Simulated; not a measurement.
# LiNbO3: field gradients as cell or settings change, part 2 of 4

Aim: follow the field gradients at the nuclei of LiNbO3 through further changes. The cell is a COD entry. Its positions were relaxed in an earlier run. Planned: z stretched by -3 %, ions relaxed; z stretched by -2 %, ions relaxed; z stretched by -1 %, ions relaxed; z stretched by +1 %, ions relaxed.

DFT, PBE, plane-wave PAW, default files, scalar-relativistic, frozen cores. Earlier steps stand in the parts before.

## (3) Z stretched by -2 %, ions relaxed

File input.yaml:

```yaml
crystal:
  lattice:
    - [2.5750991265, 1.4867341739, 4.5293346]
    - [-2.5750991265, 1.4867341739, 4.5293346]
    - [0.0, -2.9734683477, 4.5293346]
  atoms:
    - { symbol: Li, position: [0.2776610929, 0.2776610929, 0.2776610929] }
    - { symbol: Li, position: [0.7776610929, 0.7776610929, 0.7776610929] }
    - { symbol: Nb, position: [-0.0043678068, -0.0043678068, -0.0043678068] }
    - { symbol: Nb, position: [0.4956321932, 0.4956321932, 0.4956321932] }
    - { symbol: O, position: [0.1025704477, 0.3585432968, 0.7148929694] }
    - { symbol: O, position: [0.7148929694, 0.1025704477, 0.3585432968] }
    - { symbol: O, position: [0.3585432968, 0.7148929694, 0.1025704477] }
    - { symbol: O, position: [0.2148929694, 0.8585432968, 0.6025704477] }
    - { symbol: O, position: [0.8585432968, 0.6025704477, 0.2148929694] }
    - { symbol: O, position: [0.6025704477, 0.2148929694, 0.8585432968] }
kpoints:
  mp_grid: { grid: [7, 7, 7] }
scf:
  occupations: { method: fermi_dirac, width: 0.02 }
hamiltonian:
  xc: pbe
  pseudopotentials: { kind: paw, frozen_core: stored }
output:
  forces: true
  stress: true
  populations: true
  efg: { quadrupole_moments_barn: { Li: -0.0401, Nb: -0.32, O: -0.02558 } }
  write_density: true
  write_potential: true
  elf: true
  volumetric_format: npy
relax:
  f_tol: 0.02
  max_steps: 60
```

Started as:

```sh
> dft run input.yaml --threads 4 --pin off --max-ram 8192MiB --backend cpu --events-out ev --progress --plain --runs-dir out
```

Output:

```text
Warning: output.stress: scf.convergence.dr2_threshold = 1e-7 eV (the SCF's general default) is looser than the 1e-9 eV advised for a printed stress (1e-10 eV for each atom of the cell: 10). What an SCF threshold leaves in a stress goes as its square root, and in the free energy as the threshold itself, and one threshold admits the most on a small cell: of the crystals measured, under no hybrid functional and no lock of the moments, on runs that ended without the residual-converged pass, on stresses that held no estimate of that error, the worst erred by over 100 MPa in a component at 1e-7 eV an atom and by under 5 at 1e-10. Every solve of this run answers to scf.convergence.dr2_threshold, and the tensor of one is reported: a single SCF on the reported geometry and on this run's grids (its basis.xc_grid and basis.ecutrho_ratio typed), with scf.convergence.dr2_threshold at 1e-9 eV or tighter, prints it and tightens no other solve. Else set scf.convergence.dr2_threshold to 1e-9 eV or tighter. The threshold is an SCF's pass mark: one that does not reach it within its budget of iterations ends unconverged, or closes short of it on a stop that the run arms, and scf.convergence.dr2_threshold's page says what that costs each kind of run
Warning: RAYON_NUM_THREADS=4 ignored (pool sized by the plan → 4); use --threads N
Nb: output.efg is read without spin–orbit coupling, which moves field gradients at and beside such atoms by some per cent and up to a factor of two; PAW files take it under magnetization.noncollinear and magnetization.spin_orbit
[... 10 set-up lines as earlier in the session ...]
Crystal: 10 atoms, lattice volume = 104.043 Å³
Basis set: ecut = 420 eV, 2007 PW (Γ), exchange–correlation on 80×80×80 points (8 copies of the dense FFT grid, shifted against one another)
Bands: 44, of which v1, the nominal top of the filled ones, is band 34 counted from 1 (33 counted from 0)
[... 2 set-up lines as earlier in the session ...]
k-points: 44 of 343 (time reversal used)
[... 10 set-up lines as earlier in the session ...]
SCF iter   1: F=—  HF=-12929.368856 eV  |F-HF|=—  |Δ(HF+E_count)|=         —  Δρ=1.64e-3  dr2=9.35e-4  ethr=1.77e-3  ⟨swp⟩=6.2  Hψ=7882  notcnv=0  defer=1
preconditioner: auto → Resta (q_TF=auto, 2.542 Å⁻¹)  ε∞=5.6  [insulator: Δε(μ)=3.646 eV  Ē_g=11.789 eV  σ=0.020 eV  W_gap=1.00  n_scr=26 (ndim 8)  ℏωp=25.2 eV  f_vac=0.016  D(μ)=0.00/eV (n_scr^D=0)  ε∞_Penn≈5.6]
SCF iter   2: F=—  HF=-12929.370345 eV  |F-HF|=—  |Δ(HF+E_count)|=   1.49e-3  Δρ=8.87e-4  dr2=2.51e-4  ethr=1.38e-6  ⟨swp⟩=2.1  Hψ=3480  notcnv=0  defer=138
SCF iter   3: F=—  HF=-12929.370978 eV  |F-HF|=—  |Δ(HF+E_count)|=   6.33e-4  Δρ=3.86e-4  dr2=8.86e-5  ethr=3.69e-7  ⟨swp⟩=2.1  Hψ=2829  notcnv=0  defer=138
iter 4 did not close the SCF: its close was put off for the readings that it lacked (scf_convergence_deferred on its scf_iter line)
SCF iter   4: F=-12929.371072 eV  HF=-12929.371067 eV  |F-HF|=4.68e-6  |Δ(HF+E_count)|=   8.94e-5  Δρ=6.92e-5  dr2=5.47e-6  ethr=1.30e-7  ⟨swp⟩=2.1  Hψ=2639  notcnv=0  defer=138
iter 5 did not close the SCF: its close was put off for the readings that it lacked (scf_convergence_deferred on its scf_iter line)
SCF iter   5: F=-12929.371073 eV  HF=-12929.371072 eV  |F-HF|=8.23e-7  |Δ(HF+E_count)|=   4.93e-6  Δρ=2.46e-5  dr2=7.97e-7  ethr=8.05e-9  ⟨swp⟩=2.0  Hψ=2563  notcnv=0  defer=138
SCF iter   6: F=-12929.371073 eV  HF=-12929.371073 eV  |F-HF|=7.13e-8  |Δ(HF+E_count)|=   9.05e-7  Δρ=7.97e-6  dr2=7.43e-8  ethr=1.17e-9  ⟨swp⟩=6.7  Hψ=11882  notcnv=0
SCF 1 converged in 6 iterations: F = -12929.371073 eV  dr2 = 7.43e-8
relax step   1: F+E_penalty+E_count = -12929.37107324 eV  Δ(F+E_penalty+E_count) = +0.000e0 eV  max|allowed force component| = 1.932e-1 eV/Å  Δτ_max = 0.0000 Å  (6 SCF iters, dr2 threshold 1.00e-5 eV, accepted)
[... 2 set-up lines as earlier in the session ...]
iter 1 solved again at ethr=2.38e-6 eV; its pass at ethr=3.10e-3 eV (dr2=1.62e-3 eV) is discarded
SCF iter   1: F=—  HF=-12929.377350 eV  |F-HF|=—  |Δ(HF+E_count)|=         —  Δρ=1.31e-3  dr2=1.68e-3  ethr=2.38e-6  ⟨swp⟩=2.6  Hψ=5614  notcnv=0  defer=176
preconditioner: auto → Resta (q_TF=auto, 2.542 Å⁻¹)  ε∞=5.6  [insulator: Δε(μ)=3.637 eV  Ē_g=11.754 eV  σ=0.020 eV  W_gap=1.00  n_scr=26 (ndim 8)  ℏωp=25.2 eV  f_vac=0.016  D(μ)=0.00/eV (n_scr^D=0)  ε∞_Penn≈5.6]
SCF iter   2: F=—  HF=-12929.377025 eV  |F-HF|=—  |Δ(HF+E_count)|=   3.25e-4  Δρ=7.12e-4  dr2=4.11e-4  ethr=2.38e-6  ⟨swp⟩=2.0  Hψ=1930  notcnv=0  defer=176
SCF iter   3: F=—  HF=-12929.376949 eV  |F-HF|=—  |Δ(HF+E_count)|=   7.51e-5  Δρ=3.95e-4  dr2=1.64e-4  ethr=6.04e-7  ⟨swp⟩=2.0  Hψ=2816  notcnv=0  defer=176
SCF iter   4: F=—  HF=-12929.376918 eV  |F-HF|=—  |Δ(HF+E_count)|=   3.16e-5  Δρ=7.76e-5  dr2=6.59e-6  ethr=2.42e-7  ⟨swp⟩=2.1  Hψ=2435  notcnv=0  defer=176
SCF iter   5: F=-12929.376919 eV  HF=-12929.376919 eV  |F-HF|=1.68e-7  |Δ(HF+E_count)|=   7.88e-7  Δρ=1.84e-5  dr2=3.75e-7  ethr=3.43e-9  ⟨swp⟩=9.0  Hψ=12355  notcnv=0
SCF 2 converged in 5 iterations: F = -12929.376919 eV  dr2 = 3.75e-7
relax step   2: F+E_penalty+E_count = -12929.37691886 eV  Δ(F+E_penalty+E_count) = -5.846e-3 eV  max|allowed force component| = 6.978e-2 eV/Å  Δτ_max = 0.0087 Å  (5 SCF iters, dr2 threshold 2.33e-6 eV, accepted)
SCF iter   1: F=—  HF=-12929.378306 eV  |F-HF|=—  |Δ(HF+E_count)|=         —  Δρ=5.88e-4  dr2=4.66e-4  ethr=9.56e-6  ⟨swp⟩=2.0  Hψ=3721  notcnv=0  defer=176
preconditioner: auto → Resta (q_TF=auto, 2.542 Å⁻¹)  ε∞=5.6  [insulator: Δε(μ)=3.612 eV  Ē_g=11.724 eV  σ=0.020 eV  W_gap=1.00  n_scr=26 (ndim 8)  ℏωp=25.2 eV  f_vac=0.016  D(μ)=0.00/eV (n_scr^D=0)  ε∞_Penn≈5.6]
SCF iter   2: F=—  HF=-12929.378210 eV  |F-HF|=—  |Δ(HF+E_count)|=   9.64e-5  Δρ=3.36e-4  dr2=1.45e-4  ethr=6.85e-7  ⟨swp⟩=1.0  Hψ=2288  notcnv=0  defer=176
SCF iter   3: F=—  HF=-12929.378172 eV  |F-HF|=—  |Δ(HF+E_count)|=   3.80e-5  Δρ=1.76e-4  dr2=3.04e-5  ethr=2.13e-7  ⟨swp⟩=2.7  Hψ=2652  notcnv=0  defer=176
SCF iter   4: F=—  HF=-12929.378166 eV  |F-HF|=—  |Δ(HF+E_count)|=   5.71e-6  Δρ=4.89e-5  dr2=2.95e-6  ethr=4.47e-8  ⟨swp⟩=2.0  Hψ=2601  notcnv=0  defer=176
SCF iter   5: F=—  HF=-12929.378166 eV  |F-HF|=—  |Δ(HF+E_count)|=   5.99e-8  Δρ=1.18e-5  dr2=2.03e-7  ethr=4.33e-9  ⟨swp⟩=3.0  Hψ=3350  notcnv=0  defer=176
SCF iter   6: F=-12929.378166 eV  HF=-12929.378166 eV  |F-HF|=1.50e-8  |Δ(HF+E_count)|=   1.13e-7  Δρ=3.07e-6  dr2=1.07e-8  ethr=1.47e-10  ⟨swp⟩=7.9  Hψ=10532  notcnv=0
SCF 3 converged in 6 iterations: F = -12929.378166 eV  dr2 = 1.07e-8
relax step   3: F+E_penalty+E_count = -12929.37816631 eV  Δ(F+E_penalty+E_count) = -1.247e-3 eV  max|allowed force component| = 3.186e-2 eV/Å  Δτ_max = 0.0056 Å  (6 SCF iters, accepted)
SCF iter   1: F=—  HF=-12929.378590 eV  |F-HF|=—  |Δ(HF+E_count)|=         —  Δρ=1.33e-3  dr2=1.10e-3  ethr=1.42e-5  ⟨swp⟩=3.0  Hψ=4415  notcnv=0  defer=173
preconditioner: auto → Resta (q_TF=auto, 2.542 Å⁻¹)  ε∞=5.6  [insulator: Δε(μ)=3.582 eV  Ē_g=11.720 eV  σ=0.020 eV  W_gap=1.00  n_scr=26 (ndim 8)  ℏωp=25.2 eV  f_vac=0.016  D(μ)=0.00/eV (n_scr^D=0)  ε∞_Penn≈5.6]
SCF iter   2: F=—  HF=-12929.378422 eV  |F-HF|=—  |Δ(HF+E_count)|=   1.68e-4  Δρ=6.82e-4  dr2=2.58e-4  ethr=1.61e-6  ⟨swp⟩=1.0  Hψ=2288  notcnv=0  defer=173
SCF iter   3: F=—  HF=-12929.378405 eV  |F-HF|=—  |Δ(HF+E_count)|=   1.64e-5  Δρ=3.17e-4  dr2=8.88e-5  ethr=3.79e-7  ⟨swp⟩=2.0  Hψ=2706  notcnv=0  defer=173
SCF iter   4: F=—  HF=-12929.378395 eV  |F-HF|=—  |Δ(HF+E_count)|=   1.05e-5  Δρ=7.18e-5  dr2=6.33e-6  ethr=1.31e-7  ⟨swp⟩=2.3  Hψ=2643  notcnv=0  defer=173
SCF iter   5: F=—  HF=-12929.378395 eV  |F-HF|=—  |Δ(HF+E_count)|=   4.35e-7  Δρ=1.29e-5  dr2=2.28e-7  ethr=9.30e-9  ⟨swp⟩=2.6  Hψ=3093  notcnv=0  defer=173
SCF iter   6: F=-12929.378395 eV  HF=-12929.378395 eV  |F-HF|=1.77e-8  |Δ(HF+E_count)|=   1.39e-7  Δρ=3.48e-6  dr2=1.85e-8  ethr=1.47e-10  ⟨swp⟩=8.0  Hψ=10869  notcnv=0
SCF 4 converged in 6 iterations: F = -12929.378395 eV  dr2 = 1.85e-8
relax step   4: F+E_penalty+E_count = -12929.37839534 eV  Δ(F+E_penalty+E_count) = -2.290e-4 eV  max|allowed force component| = 6.887e-2 eV/Å  Δτ_max = 0.0080 Å  (6 SCF iters, accepted)
SCF iter   1: F=—  HF=-12929.378943 eV  |F-HF|=—  |Δ(HF+E_count)|=         —  Δρ=7.42e-4  dr2=3.12e-4  ethr=2.93e-6  ⟨swp⟩=2.4  Hψ=4315  notcnv=0  defer=176
preconditioner: auto → Resta (q_TF=auto, 2.542 Å⁻¹)  ε∞=5.6  [insulator: Δε(μ)=3.587 eV  Ē_g=11.715 eV  σ=0.020 eV  W_gap=1.00  n_scr=26 (ndim 8)  ℏωp=25.2 eV  f_vac=0.016  D(μ)=0.00/eV (n_scr^D=0)  ε∞_Penn≈5.6]
SCF iter   2: F=—  HF=-12929.378889 eV  |F-HF|=—  |Δ(HF+E_count)|=   5.39e-5  Δρ=3.64e-4  dr2=6.58e-5  ethr=4.58e-7  ⟨swp⟩=1.0  Hψ=2288  notcnv=0  defer=176
SCF iter   3: F=—  HF=-12929.378884 eV  |F-HF|=—  |Δ(HF+E_count)|=   4.48e-6  Δρ=1.47e-4  dr2=1.84e-5  ethr=9.68e-8  ⟨swp⟩=2.0  Hψ=2712  notcnv=0  defer=176
SCF iter   4: F=—  HF=-12929.378881 eV  |F-HF|=—  |Δ(HF+E_count)|=   2.79e-6  Δρ=3.63e-5  dr2=1.40e-6  ethr=2.71e-8  ⟨swp⟩=2.1  Hψ=2525  notcnv=0  defer=176
SCF iter   5: F=-12929.378882 eV  HF=-12929.378882 eV  |F-HF|=3.04e-8  |Δ(HF+E_count)|=   1.56e-7  Δρ=6.72e-6  dr2=5.43e-8  ethr=1.45e-9  ⟨swp⟩=8.2  Hψ=11635  notcnv=0
SCF 5 converged in 5 iterations: F = -12929.378882 eV  dr2 = 5.43e-8
relax step   5: F+E_penalty+E_count = -12929.37888156 eV  Δ(F+E_penalty+E_count) = -4.862e-4 eV  max|allowed force component| = 1.045e-2 eV/Å  Δτ_max = 0.0050 Å  (5 SCF iters, dr2 threshold 9.89e-7 eV, accepted)
iter 1 solved again at ethr=7.96e-11 eV; its pass at ethr=3.10e-3 eV (dr2=5.42e-8 eV) is discarded
SCF iter   1: F=—  HF=-12929.378880 eV  |F-HF|=—  |Δ(HF+E_count)|=         —  Δρ=6.71e-6  dr2=5.41e-8  ethr=7.96e-11  ⟨swp⟩=1.0  Hψ=4928  notcnv=0  defer=176
preconditioner: auto → Resta (q_TF=auto, 2.542 Å⁻¹)  ε∞=5.6  [insulator: Δε(μ)=3.590 eV  Ē_g=11.718 eV  σ=0.020 eV  W_gap=1.00  n_scr=26 (ndim 8)  ℏωp=25.2 eV  f_vac=0.016  D(μ)=0.00/eV (n_scr^D=0)  ε∞_Penn≈5.6]
SCF iter   2: F=-12929.378882 eV  HF=-12929.378882 eV  |F-HF|=1.55e-8  |Δ(HF+E_count)|=   1.21e-6  Δρ=4.48e-6  dr2=2.70e-8  ethr=7.96e-11  ⟨swp⟩=7.0  Hψ=9844  notcnv=0
SCF 6 converged in 2 iterations: F = -12929.378882 eV  dr2 = 2.70e-8
relax step   6: F+E_penalty+E_count = -12929.37888157 eV  Δ(F+E_penalty+E_count) = -3.634e-9 eV  max|allowed force component| = 1.046e-2 eV/Å  Δτ_max = 0.0000 Å  (2 SCF iters, accepted)
NSCF: frozen V_eff on 44 k-points
the band table was solved once a step of the walk had ended and its energy, with any forces and stress, was formed, with the checks that follow a solve (9104 applications of the Hamiltonian). They found nothing against the state; the energy, forces and stress were not computed again (output.eigenvalues in the input reference)
SCF converged after 2 iterations
Free energy (F): -12929.378882 eV
Harris-Foulkes:  -12929.378882 eV  (|F-HF|=1.55e-8)
Internal energy: -12929.378882 eV  (E = F + TS)
E sigma→0 (E₀):  -12929.378882 eV
Fermi energy:    9.303205 eV
--- Per-component energies (eV) ---
  E_band       = -504.168590
  E_kinetic    = 1889.420088
  E_local      = -4195.589796  (includes V_loc(G=0)·N_el)
  E_nonlocal   = 450.280061
  E_hartree    = 1412.887127
  E_xc         = -818.799522
  E_vxc        = -1022.816325  (∫ρ·V_xc dr)
  E_paw        = -7134.378214  (= ΣΔE_a)
  E_vpaw       = -451.253637  (= ΣTr[D̂ρ^β])
  E_aug_tail   = 0.014845  (compensation charges beyond the density's cutoff)
  E_ewald      = -4533.213472
  E_smearing   = -0.000000  (= −TS)
  E_closure    = 0.000000  (closes the sum)
  Σ components = -12929.378882   (vs F -12929.378882, Δ=0.00e0)
--- Forces (eV/Å), atoms counted from 1 ---
  atom   1  Li     0.00000000    -0.00000000    -0.00568523
  atom   2  Li    -0.00000000    -0.00000000    -0.00568523
  atom   3  Nb     0.00000000     0.00000000     0.01044807
  atom   4  Nb    -0.00000000     0.00000000     0.01044807
  atom   5  O      0.00149184    -0.00867447    -0.00161036
  atom   6  O      0.00676639     0.00562920    -0.00161036
  atom   7  O     -0.00825823     0.00304526    -0.00161036
  atom   8  O      0.00825823     0.00304526    -0.00161036
  atom   9  O     -0.00149184    -0.00867447    -0.00161036
  atom  10  O     -0.00676639     0.00562920    -0.00161036
  max |Σ_I F_I| component: 1.36e-4 eV/Å
--- Stress (GPa, compression-positive) ---
        4.203388      -0.000000       0.000000
        0.000000       4.203388       0.000000
        0.000000       0.000000       8.213311
  P = ⅓ Tr σ = 5.5400 GPa (55.400 kbar)
--- PAW observables at the nuclei: V_zz in 10²¹ V/m², potentials from the cell's mean, atoms counted from 1 ---
  atom   1  Li V_zz =    +0.078803   η = 0.0000   by run symmetry: allowed   C_q = -0.0764 MHz
            electrostatic potential = -172.692511 V   contact ρ = none
  atom   2  Li V_zz =    +0.078803   η = 0.0000   by run symmetry: allowed   C_q = -0.0764 MHz
            electrostatic potential = -172.692511 V   contact ρ = none
  atom   3  Nb V_zz =    +4.779019   η = 0.0000   by run symmetry: allowed   C_q = -36.9780 MHz
            electrostatic potential = -6133.402017 V   contact ρ = none
  atom   4  Nb V_zz =    +4.779019   η = 0.0000   by run symmetry: allowed   C_q = -36.9780 MHz
            electrostatic potential = -6133.402017 V   contact ρ = none
  atom   5  O  V_zz =    -2.040784   η = 0.9808   by run symmetry: allowed   C_q = +1.2623 MHz
            electrostatic potential = -624.523008 V   contact ρ = none
  atom   6  O  V_zz =    -2.040784   η = 0.9808   by run symmetry: allowed   C_q = +1.2623 MHz
            electrostatic potential = -624.523008 V   contact ρ = none
  atom   7  O  V_zz =    -2.040784   η = 0.9808   by run symmetry: allowed   C_q = +1.2623 MHz
            electrostatic potential = -624.523008 V   contact ρ = none
  atom   8  O  V_zz =    -2.040784   η = 0.9808   by run symmetry: allowed   C_q = +1.2623 MHz
            electrostatic potential = -624.523008 V   contact ρ = none
  atom   9  O  V_zz =    -2.040784   η = 0.9808   by run symmetry: allowed   C_q = +1.2623 MHz
            electrostatic potential = -624.523008 V   contact ρ = none
  atom  10  O  V_zz =    -2.040784   η = 0.9808   by run symmetry: allowed   C_q = +1.2623 MHz
            electrostatic potential = -624.523008 V   contact ρ = none
--- Band table (eV; the first three rows and the last of 44) ---
  k-point 0: bands = ["-46.5982", "-46.5816", "-34.9090", "-34.9059", "-22.9269", "-22.9269", "-22.8494", "-22.7562", "-22.7562", "-22.6585", "-9.4770", "-8.7968", "-8.7968", "-7.8252", "-7.6408", "-7.6408", "3.1030", "3.1030", "3.2616", "3.3226", "3.3226", "4.3506", "5.4252", "5.4539", "5.4539", "6.1841", "6.7342", "6.7342", "6.8562", "6.8562", "6.9959", "7.0439", "7.4914", "7.4914", "11.1597", "11.1597", "11.5067", "12.6355", "12.6355", "12.8381", "15.0557", "15.3272", "15.3272", "17.5084"]
  k-point 1: bands = ["-46.5974", "-46.5824", "-34.9088", "-34.9061", "-22.9200", "-22.9189", "-22.8397", "-22.7660", "-22.7651", "-22.6680", "-9.3940", "-8.7512", "-8.7477", "-7.8815", "-7.7243", "-7.7075", "3.0265", "3.1012", "3.3732", "3.5454", "3.5492", "4.3623", "5.1738", "5.2596", "5.3125", "6.2033", "6.5572", "6.7287", "6.8216", "6.9935", "7.0323", "7.1392", "7.3870", "7.4355", "11.1734", "11.1921", "11.5341", "12.5975", "12.7667", "12.8017", "15.2786", "15.2972", "15.3877", "17.4436"]
  k-point 2: bands = ["-46.5951", "-46.5847", "-34.9085", "-34.9065", "-22.8997", "-22.8963", "-22.8130", "-22.7928", "-22.7899", "-22.6942", "-9.1599", "-8.6243", "-8.6097", "-8.0594", "-7.9322", "-7.8852", "3.0867", "3.2274", "3.6059", "3.9552", "4.0268", "4.4197", "4.5842", "4.9240", "5.0478", "5.9930", "6.1829", "6.5584", "6.8708", "7.0731", "7.0910", "7.1724", "7.3225", "7.4614", "11.1619", "11.3606", "11.8171", "12.3194", "12.7764", "12.8132", "15.3203", "15.6302", "15.9009", "17.3128"]
  k-point 43: bands = ["-46.5904", "-46.5894", "-34.9076", "-34.9074", "-22.8907", "-22.8669", "-22.8321", "-22.8200", "-22.7493", "-22.7294", "-8.8125", "-8.6939", "-8.3334", "-8.2919", "-8.1822", "-8.0390", "3.5485", "3.8114", "3.8538", "4.0561", "4.2252", "4.6229", "4.6944", "4.7588", "5.0722", "5.2063", "5.5569", "5.8974", "6.6809", "6.7262", "7.0579", "7.1145", "7.2159", "7.3084", "11.9476", "11.9873", "12.2494", "12.4287", "12.5122", "12.5176", "15.7384", "15.9940", "16.3668", "16.4788"]
--- Relaxed structure (6 steps of the walk, 6 accepted, 0 SCFs on fresh bases) ---
  F+E_penalty+E_count = -12929.37888157 eV   max|allowed force component| = 1.046e-2 eV/Å
  atoms:
    - { symbol: Li, position: [0.27640371435466865, 0.27640371435466865, 0.2764037143546687] }
    - { symbol: Li, position: [0.7764037143546686, 0.7764037143546686, 0.7764037143546685] }
    - { symbol: Nb, position: [-0.00427271263409051, -0.00427271263409051, -0.004272712634090508] }
    - { symbol: Nb, position: [0.4957272873659096, 0.4957272873659096, 0.49572728736590954] }
    - { symbol: O, position: [0.1012365329601897, 0.36165371453799766, 0.7142787507812349] }
    - { symbol: O, position: [0.7142787507812349, 0.10123653296018975, 0.3616537145379976] }
    - { symbol: O, position: [0.36165371453799755, 0.7142787507812348, 0.10123653296018947] }
    - { symbol: O, position: [0.21427875078123487, 0.8616537145379974, 0.6012365329601898] }
    - { symbol: O, position: [0.8616537145379974, 0.6012365329601898, 0.21427875078123465] }
    - { symbol: O, position: [0.6012365329601898, 0.2142787507812347, 0.8616537145379976] }
--- Löwdin populations: 10 sites ---
  site symbol       q [e]
     0     Li      2.2649
     1     Li      2.2649
     2     Nb     11.4763
     3     Nb     11.4763
     4      O      6.6911
     5      O      6.6911
     6      O      6.6911
     7      O      6.6911
     8      O      6.6911
     9      O      6.6911
  spilling = 0.005454 (of n_electrons = 68.000000)
```

It took 13 s on 4 threads of Intel Xeon 6975P-C (Granite Rapids), shared host; peak memory 0.58 GiB.

Step by step:

| step | energy change (eV) | largest force component (eV/Å) |
| --- | --- | --- |
| 1 | 0.0000 | 0.193 |
| 2 | -0.0058 | 0.070 |
| 3 | -0.0071 | 0.032 |
| 4 | -0.0073 | 0.069 |
| 5 | -0.0078 | 0.010 |
| 6 | -0.0078 | 0.010 |

Atom 2 and its like (Li) moved farthest, 0.017 Å; the mean move was 0.012 Å.

At the end: gap on the mesh 3.59 eV, largest force 0.010 eV/Å, pressure 5.5 GPa.

Beside the values of step 2 (V_zz in 10²¹ V/m²):

| site | atoms | V_zz, step 2 | V_zz, step 3 | η, step 2 | η, step 3 |
| --- | --- | --- | --- | --- | --- |
| Li | 1, 2 | 0.089 | 0.079 | 0.00 | 0.00 |
| Nb | 3, 4 | 5.51 | 4.78 | 0.00 | 0.00 |
| O | 5, 6, 7, … | -2.05 | -2.04 | 0.97 | 0.98 |

The sizes of the gradients above 0.15 moved by 13 % at Nb (5.51 to 4.78). With rigid cores the core electrons don't respond to the crystal's field.

The maps below are laid out on this run's own conventional cell (a, b, c = 5.150, 5.150, 13.588 Å).

Density in a lattice plane of the grid's cell (edges 5.15 and 13.59 Å, at 0.322 of the third edge), which holds Li and Nb and O.

Values in e/Å³, 12 rows by 6 columns:
```
4.46 0.24 0.07 0.20 0.35 1.07
0.07 0.12 0.66 1.31 4.81 1.00
0.06 0.37 4.00 0.51 0.20 0.13
0.74 0.31 0.07 0.04 0.02 0.09
4.72 0.92 0.06 0.06 2.79 0.26
0.08 0.18 0.69 0.20 0.07 0.07
0.06 0.30 4.63 0.81 0.35 0.19
0.65 0.11 0.08 1.21 4.81 1.14
4.06 0.31 0.06 0.14 0.20 0.62
0.08 0.35 0.68 0.07 0.02 0.04
0.06 1.18 4.22 0.20 2.79 0.06
0.67 0.16 0.08 0.07 0.07 0.24
```
Columns run along the first of these edges and rows up along the second, over one cell in 6 and 12 even steps from the bottom left corner. Atoms in the plane (fractional): Li at (0.67, 0.06), Li at (0.67, 0.56), Nb at (0.67, 0.34), Nb at (0.67, 0.84), O at (0.03, 0.61), O at (0.96, 0.94), O at (0.29, 0.11), O at (0.34, 0.44).

ELF in the same plane.

Values, 12 rows by 6 columns:
```
0.72 0.49 0.05 0.10 0.13 0.68
0.06 0.21 0.72 0.41 0.26 0.42
0.03 0.60 0.74 0.61 0.08 0.08
0.75 0.40 0.05 0.02 0.01 0.19
0.70 0.75 0.04 0.01 0.87 0.40
0.05 0.13 0.76 0.44 0.00 0.04
0.04 0.56 0.70 0.63 0.13 0.10
0.73 0.16 0.06 0.55 0.26 0.34
0.74 0.53 0.04 0.09 0.08 0.67
0.05 0.46 0.74 0.14 0.01 0.02
0.04 0.78 0.74 0.24 0.87 0.02
0.75 0.11 0.05 0.04 0.00 0.50
```
Columns run along the first of these edges and rows up along the second, over one cell in 6 and 12 even steps from the bottom left corner. Atoms in the plane (fractional): Li at (0.67, 0.06), Li at (0.67, 0.56), Nb at (0.67, 0.34), Nb at (0.67, 0.84), O at (0.03, 0.61), O at (0.96, 0.94), O at (0.29, 0.11), O at (0.34, 0.44).

Both are smooth fields of the valence electrons: close to the nuclei they are not physical.

Maxima of ELF outside the ion cores: 0.85 in the shell around O, 0.6 Å from O; 0.85 beside O, off the lines to its neighbours, 0.7 Å from O; 0.84 on the O–Li line, 0.7 Å from O.

[end of part 2 of 4]
